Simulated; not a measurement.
# K2NiO2: a single-point run

Aim: a sound single-point run of K2NiO2. The structure is shown as the input types it.

Computed with an electronic-structure code (DFT, PBE, all-electron PAW with datasets made for the crystal, scalar-relativistic, unless a step's input says otherwise).

1 further run of the same task is left out (it didn't finish).

**1. The starting structure**

The structure is tetragonal, space group I4/mmm (No. 139). The conventional cell has a = 3.953 Å, b = 3.953 Å, c = 12.838 Å, α = 90.00°, β = 90.00°, γ = 90.00°. Around K (site symmetry 4mm) lie 5 O at 2.71 to 2.81 Å. Ni (site symmetry 4/mmm) has 2 O at 1.69 Å as nearest neighbours. O (site symmetry 4mm) is surrounded by 1 Ni at 1.69 Å.

Structure file:

```cif
data_structure
_symmetry_space_group_name_H-M 'I4/mmm'
_symmetry_Int_Tables_number 139
_cell_length_a 3.9528
_cell_length_b 3.9528
_cell_length_c 12.8384
_cell_angle_alpha 90.000
_cell_angle_beta 90.000
_cell_angle_gamma 90.000
_cell_volume 200.60
loop_
_atom_site_label
_atom_site_type_symbol
_atom_site_symmetry_multiplicity
_atom_site_Wyckoff_symbol
_atom_site_fract_x
_atom_site_fract_y
_atom_site_fract_z
_atom_site_occupancy
K1 K 4 e 0.50000 0.50000 0.15740 1
Ni1 Ni 2 a 0.00000 0.00000 0.00000 1
O1 O 4 e 0.50000 0.50000 0.36860 1
```

**2. The calculation**

Contents of input.yaml:

```yaml
crystal:
  lattice:
    - [-1.9764, 1.9764, 6.4192]
    - [1.9764, -1.9764, 6.4192]
    - [1.9764, 1.9764, -6.4192]
  atoms:
    - { symbol: K, position: [0.6574, 0.6574, 0.0] }
    - { symbol: K, position: [0.3426, 0.3426, 0.0] }
    - { symbol: Ni, position: [0.0, 0.0, 0.0], spin: 1.5 }
    - { symbol: O, position: [0.8686, 0.8686, 0.0] }
    - { symbol: O, position: [0.1314, 0.1314, 0.0] }
magnetization:
  spin_polarized: true
kpoints:
  mp_grid: { grid: [8, 8, 11] }
  band_path:
    path:
      - [0.0, 0.0, 0.0]
      - [0.0, 0.0, 0.5]
      - [0.25, 0.25, 0.25]
      - [0.0, 0.5, 0.0]
      - [0.0, 0.0, 0.0]
      - [0.5, 0.5, -0.5]
      - [0.2736988834, 0.7263011166, -0.2736988834]
      - [-0.2736988834, 0.2736988834, 0.2736988834]
      - [0.0, 0.0, 0.0]
    npoints: 8
scf:
  occupations: { method: fermi_dirac, width: 0.03 }
hamiltonian:
  xc: pbe
  pseudopotentials: { kind: all_electron, datasets: crystal }
output:
  forces: true
  stress: true
  eigenvalues: true
  efg: { contact_densities: true }
```

Log:

```text
Warning: crystal.symmetry: narrowed to the stabiliser of the k-point mesh — unitary ops 16 → 4; excluded 12 operations that carry a point of the 8×8×11 mesh (shift [0, 0, 0]) off the mesh (the run samples exactly the mesh kpoints.mp_grid names, as under crystal.symmetry.detect: false, and its converged state has the mesh's symmetry, not the crystal's; ε∞, the Born charges and the force constants of a linear response (`dielectric:` by the response, `phonons.method: dfpt`) are averaged over those of the crystal's operations that the state keeps within a tolerance, where `mesh_tensors`, `unaveraged_element` or `gamma_mean_max_change_ev_ang2` stands beside them; a row that `dielectric.field_direction` solves alone is averaged likewise, with nothing beside; a Γ-centred mesh of equal divisions is mapped onto itself by every operation and keeps the whole group, as does a half-shifted one under kpoints.further_shifts: images)
basis.fft_grid_basis auto: the FFT boxes are laid along the combinations [[1, 0, 1], [0, 1, 1], [0, 0, 1]] of the cell's own vectors, 3.953, 3.953 and 7.001 Å long. The dense box has 32×32×60 points. Along the cell's own vectors, as sized, it would have 60×60×60, 3.52 times as many. Of the 16 symmetry operations that the crystal satisfies within crystal.symmetry.tolerance (time reversal apart; of a slab, those that keep its plane) the dense box along the cell's own vectors carries 16, and the one as laid loses 12 of those. basis.fft_grid_basis: typed keeps the cell's own vectors: state it where this run's energies or levels are differenced outside the engine with another run's, or held beside a run that keeps those vectors.
hamiltonian.pseudopotentials.datasets: crystal makes datasets for this crystal and solves the spheres of its atoms anew in each pass: cutoff 600.0 eV, the density's 2400.0 eV; for an error of 0.50 meV an atom under PBE, 2.5 meV for the cell; an energy difference from a run of another recipe may be off by several times the error for the cell, under r2SCAN by more, where some 0.1 meV an atom stays at smaller errors; O in spheres of 0.751 Å, 6 of its electrons in bands; K in spheres of 1.376 Å, 9 of its electrons in bands; Ni in spheres of 0.931 Å, 18 of its electrons in bands
Engine: dft
Pseudopotentials: kind: all_electron
Pseudopotential: K, paw, valence charge 9, recommended cutoff 600 eV (normal), Koelling and Harmon's equation, gaussian nucleus
Pseudopotential: Ni, paw, valence charge 18, recommended cutoff 600 eV (normal), Koelling and Harmon's equation, gaussian nucleus
Pseudopotential: O, paw, valence charge 6, recommended cutoff 600 eV (normal), Koelling and Harmon's equation, gaussian nucleus
Functional definition: PBE
  parameter kappa = 0.804
  parameter beta = 0.06672455060314922
  exchange = pbe_x(kappa = kappa, mu = beta*pi^2/3)
  correlation = pbe_c(beta = beta)
Error: memory limit exceeded: the `scf loop` phase needs 8.62 GiB against the run's memory maximum of 5.00 GiB; largest carriers: site augmentations 6.89 GiB, ion tables 0.64 GiB, wavefunctions 0.60 GiB, unmodelled-tail allowance 0.30 GiB, density mixer 0.07 GiB; this run sums exchange and correlation above basis.xc_grid: 1 (its plan line states the level, which a resume's fixed deck keeps): xc box scratch, where this phase holds it, is freed by typing basis.xc_grid: 1 where that is served, the dense box, on which forces and the stress change with where the atoms sit on the grid; above 1 it holds sets of fields, each of the dense FFT grid's size, one where xc_sum_sets_ram_shed is told, and more where that grid is small for the threads, which a lower --threads can ease, or where more sets divide its points along the first axis more evenly among the threads; basis.xc_grid: 2 can take less where it holds more than four sets; beside a kernel that the sum folds it holds no such fields, which stand under nonlocal-correlation fold; on files that bring a core charge a lower level frees more under converged xc re-evaluation or converged xc re-evaluation excess, where this phase holds it, and far more under ion tables or, behind the SCF, source scf tables, which hold that charge on the exchange–correlation grid, the cube of the level in points for each point of the dense grid (where the key is left out runs that use forces, runs that use the stress, dielectric runs by a finite field, finite-displacement phonons, runs of phonons.displacement_patterns under a GGA or a meta-GGA, phonons by method: dfpt, dielectric runs by the response, runs on support functions, runs on PAW files under a meta-GGA or a hybrid on one, runs at kind: all_electron or under a hybrid on a GGA, runs under a text's formulas of a gradient, and runs on PAW files that evaluate rPW86 or Becke's exchange or LYP's correlation can take a finer level, which can go by the root key accuracy; a number is taken as typed; a frozen pass over a finer state takes that state's level too); a lower level also moves a phonon response's frequencies, a U that a linear-response series measures and a field's Born charges, by the response (dielectric, § Limitations, in the input reference) or by a finite field; with basis.ecutrho_ratio left out a phonons.method: dfpt run under a GGA can take a denser grid at level 1, and more memory; under checkpoint.post_process_only, output.atomic_orbital_hamiltonian's pass stands at its saved state's level: that level is lowered only in the run that saves the state, and a lower --threads takes less chiefly on a dense grid that is small for the threads; wavefunction blocks cannot be spilled: a run that solves its atoms' spheres anew in each pass reads every wavefunction block at once
with nothing else changed it takes a maximum of at least 8.63 GiB, with nothing to spare, and 9.49 GiB leaves up to a tenth: --max-ram 9.49GiB where that set the maximum, else more of the term that did, and with no share typed, where 9.49 GiB is over 0.88 of the host's memory or its container's limit, a share of 0.88 or more that holds the maximum too (--max-ram-frac F), where one does; The budget is ten elevenths of this run's memory maximum, which was set by `override`, `--max-ram`. Only more of that lifts it, as far as the next of its terms, where there is one: `probe`, the memory found free on the host or within its container's limit (plus what this process already holds); `hard-limit-fraction`, `--max-ram-frac`'s share of the host's memory or its container's limit, at most the whole. Or run on fewer --threads (every phase holds memory for each worker), or reduce the deck (k-points, bands, cutoff, basis.xc_grid; a resume cannot: its deck is fixed); --dry-run prints the memory plan (there is none under scf.eigensolver.kind: dense, nor of a phonons: deck that is refused for the q-mesh of its integrals; under relax.cell it leaves out what runs after the relaxation; the manual's page Python interface lists what else it leaves out, under The engine at run.memory_plan())
```

Wall time 0.9 s (2 threads, shared host).

**3. Diagnosis**

The program refused the input before any cycle. Its message: «memory limit exceeded: the `scf loop` phase needs 8.62 GiB against the run's memory maximum of 5.00 GiB; largest carriers: site augmentations 6.89 GiB, ion tables 0.64 GiB, wavefunctions 0.60 GiB ...»

The memory limit is under what the program plans for this job. It asks for 8.62 GiB, and 5.00 GiB are there.

What to do: give it more memory, or shrink what the message names as the largest carriers.

**4. Outcome**

| quantity | value |
| --- | --- |
| ending | refused |
| cause | not enough memory |

**Reading.** No usable result came of this input.
